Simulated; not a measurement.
# RbFeF4: a trial structure relaxed, part 3 of 3

Aim: relax RbFeF4 from this start, structure listed in a database for this formula (P4/mmm, No. 123), and see where it ends.

DFT PBEsol, scalar-relativistic, plane waves, PAW. Earlier steps stand in the parts before.

### Step 4. The same system, input altered

File input.yaml:

```yaml
crystal:
  lattice:
    - [3.9061209632, 0.0, 0.0]
    - [0.0, 3.9061209632, 0.0]
    - [0.0, 0.0, 6.39446342]
  atoms:
    - { symbol: Rb, position: [0.0, 0.0, 0.0] }
    - { symbol: Fe, position: [0.5, 0.5, 0.5], spin: 4.21 }
    - { symbol: F, position: [0.5, 0.5, 0.7948592046], spin: 0.16 }
    - { symbol: F, position: [0.5, 0.5, 0.2051407954], spin: 0.16 }
    - { symbol: F, position: [0.5, 0.0, 0.5], spin: 0.2 }
    - { symbol: F, position: [0.0, 0.5, 0.5], spin: 0.2 }
basis:
  ecutwfc: 420
kpoints:
  mp_grid: { grid: [10, 10, 6] }
hamiltonian:
  xc: pbesol
scf:
  occupations: { method: fermi_dirac, width: 2.0 }
  max_iter: 75
output:
  forces: true
  eigenvalues: true
  stress: true
magnetization:
  spin_polarized: true
```

The run is started by

```bash
$ dft run input.yaml --threads 1 --pin off --max-ram 2560MiB --backend cpu --events-out ev --progress --plain --runs-dir out
```

What it wrote (excerpt; [...] marks lines left out):

```text
Warning: where an SCF of this run starts from atoms to list the orders of its open shells, Fe (site 1, from 0) starts with 4.00 μB on its 3d shell, in the place of the 4.21 μB that the deck gives it: its open shells can hold no more by Hund's first rule. To start from spheres of the given [...]
Warning: RAYON_NUM_THREADS=1 ignored (pool sized by the plan → 1); use --threads N
band count auto-derived: 80 (N_el = 53.0; filled up to band 27; 35 by the electrons, moments and atoms)
[...]
Pseudopotentials: kind: paw
Pseudopotential: Rb, paw, valence charge 9, recommended cutoff 420 eV (normal), Rb.paw
Pseudopotential: Fe, paw, valence charge 16, recommended cutoff 420 eV (normal), Fe.paw
[...]
WARN: the starting moments were not kept: the SCF closed with an absolute magnetisation of 6.7e-7 μB, where they sum to 4.93 μB in size (5 sites). That is at most 0.1 of that sum. Measured as dr2_m measures the in/out step, that magnetisation stands 4.7e-13 eV from none, at or under the [...]
Free energy (F): -10884.513134 eV
[...]
E sigma→0 (E₀):  -10870.909403 eV
Entropy (-TS):   -27.207462 eV (-4534.577 meV/atom)
Fermi energy:    5.413168 eV
[...]
--- Forces (eV/Å), atoms counted from 1 ---
  atom   1  Rb    -0.00000000    -0.00000000     0.00000000
  atom   2  Fe     0.00000000     0.00000000     0.00000000
  atom   3  F      0.00000000     0.00000000     1.10176920
  atom   4  F      0.00000000     0.00000000    -1.10176920
  atom   5  F      0.00000000     0.00000000     0.00000000
  atom   6  F      0.00000000    -0.00000000     0.00000000
[...]
--- Stress (GPa, compression-positive) ---
        9.359185       0.000000       0.000000
        0.000000       9.359185       0.000000
        0.000000       0.000000      11.033693
  P = ⅓ Tr σ = 9.9174 GPa (99.174 kbar)
--- Band table (eV; the first three rows and the last of 168) ---
[...]
```

Wall time 1.8 min (1 thread of Intel Xeon Platinum 8259CL at 2.50GHz (Skylake/Cascade Lake), shared host); peak memory 1.2 GiB.

### Step 5. Checking the result

The run converged and reported no error, with warnings (given moment on shells, seeded moment not kept). Its log warns: «where an SCF of this run starts from atoms to list the orders of its open shells, Fe (site 1, from 0) starts with 4.00 μB on its 3d shell ...»

In the input, scf.occupations.method is fermi_dirac; scf.occupations.width is 2.0. Occupations are smeared over electronvolts, wider than many features of the bands. A Fermi-Dirac width of 2 eV is an electron temperature of 23200 K.

The way back: set scf.occupations.method to gaussian and scf.occupations.width to 0.1.

| run | ending | energy change | pressure (GPa) | gap (eV) | abs. moment (μB) | force (eV/Å) | cycles | time |
| --- | --- | --- | --- | --- | --- | --- | --- | --- |
| step 3 | converged | 0 | 0.0 | 0.00 | 4.95 | 0.00 | - | 5.9 min |
| altered | converged | -40.5 meV/atom (σ→0) | 9.9 | 0.00 | 0.00 | 1.10 | 15 | 1.8 min |

Changing the smearing moves the energy by -40.5 meV/atom (σ→0 values), and the pressure goes from 0.0 to 9.9 GPa, the absolute moment goes from 4.95 to 0.00 μB and the largest force goes from 0.00 to 1.10 eV/Å.

### Step 6. Results

What follows sums up all 3 parts. Changes of volume or cell count from the first structure of part 1.

Formation energies count from the elements, computed with the same settings in runs not shown here.

| quantity | value |
| --- | --- |
| cell | a = 3.906 Å, b = 3.906 Å, c = 6.394 Å, α = 90.00°, β = 90.00°, γ = 90.00° |
| space group | P4/mmm (No. 123) |
| volume | 16.26 Å³/atom |
| gap on the mesh | none (metal) |
| formation energy from the elements | -2.375 eV/atom |
| largest moment | 3.83 μB |

**Reading.** The space group stayed P4/mmm, and from the first guess the volume went from 16.12 to 16.26 Å³/atom. With -2.38 eV/atom it lies under the elements, which doesn't yet make it stable against other compounds of them. With one magnetic atom in the cell only ferromagnetic order fits, and no U was applied, so an antiferromagnetic state was not tested. Without a U such compounds often come out metallic though many are antiferromagnetic insulators.
